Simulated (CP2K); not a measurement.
Runs of CP2K 2026.2 on MoPd. It takes space group R-3m (No. 166, trigonal). The conventional cell has a = 2.775 Å, b = 2.775 Å, c = 13.934 Å, α = 90.00°, β = 90.00°, γ = 120.00°. Pd (site symmetry -3m) has 6 Pd at 2.78 Å and 6 Mo at 2.82 Å as nearest neighbours. Mo (site symmetry -3m) has 6 Mo at 2.78 Å and 6 Pd at 2.82 Å as nearest neighbours. The cell comes from a database or a generator and needn't be the stable form of this composition.

```csv
level,potentials or basis,smearing,EPS_DEFAULT,NGRIDS,points a segment of the path (NPOINTS),bands added on the path,CUTOFF of the grids,gap on the mesh (eV),pressure (GPa)
LDA,"GTH_POTENTIALS Pd GTH-PADE-q18, Mo GTH-PADE-q14; TZVP-MOLOPT-PBE-GTH basis",fermi-dirac 0.05 eV,1.0E-10,5,6,6,500 Ry,none,(b)
r2SCAN,"POTENTIAL_UZH Pd GTH-SCAN-q18, Mo GTH-SCAN-q14; TZVP-MOLOPT-SCAN-GTH basis",fermi-dirac 0.05 eV,1.0E-9,5,8,6,675 Ry,none,(a)
PBE,"POTENTIAL_UZH Pd GTH-PBE-q18, Mo GTH-PBE-q14; TZVP-MOLOPT-PBE-GTH basis",fermi-dirac 0.0259 eV,1.0E-10,4,8,6,500 Ry,none,0.4
PBE,"POTENTIAL_UZH Pd GTH-PBE-q18, Mo GTH-PBE-q14; TZVP-MOLOPT-PBE-GTH basis",fermi-dirac 0.1 eV,1.0E-9,4,8,4,500 Ry,none,0.7
PBEsol,"POTENTIAL_UZH Pd GTH-PBE-q18, Mo GTH-PBE-q14; TZVP-MOLOPT-PBE-GTH basis",fermi-dirac 0.01 eV,1.0E-9,5,8,4,500 Ry,none,-7.9
```

Alike in all rows: task band structure; no spin polarisation; cell as given; k mesh 11 × 11 × 11.

Task: Fill in the values left out.

Result: (a) -1.3; (b) -16.1.

Caveats: the basis of atomic orbitals isn't converged, which shifts pressures, moduli and gaps; so large a pressure means that the cell lies far from this level's equilibrium, or that cutoff or potentials fall short (some runs); the potentials were made for another functional, which shifts forces and pressure (some runs).

A k mesh can miss the band edges, and the runs leave out spin-orbit coupling on Mo, Pd.

A gap of «none» marks a metal or a gap under the smearing width.

Wall-clock times with 2 atoms in the input: PBEsol band structure, 4.5 min; PBE band structure (2 runs), 4.6 to 5.5 min each; LDA band structure, 5 min; r2SCAN band structure, 7.8 min. They ran on one thread of Arm Neoverse V1. Launch command: `OMP_NUM_THREADS=1 cp2k.psmp -i mopd_bands.inp -o mopd_bands.out`. This isn't a like-for-like benchmark. The hosts were shared, so the times are rough.
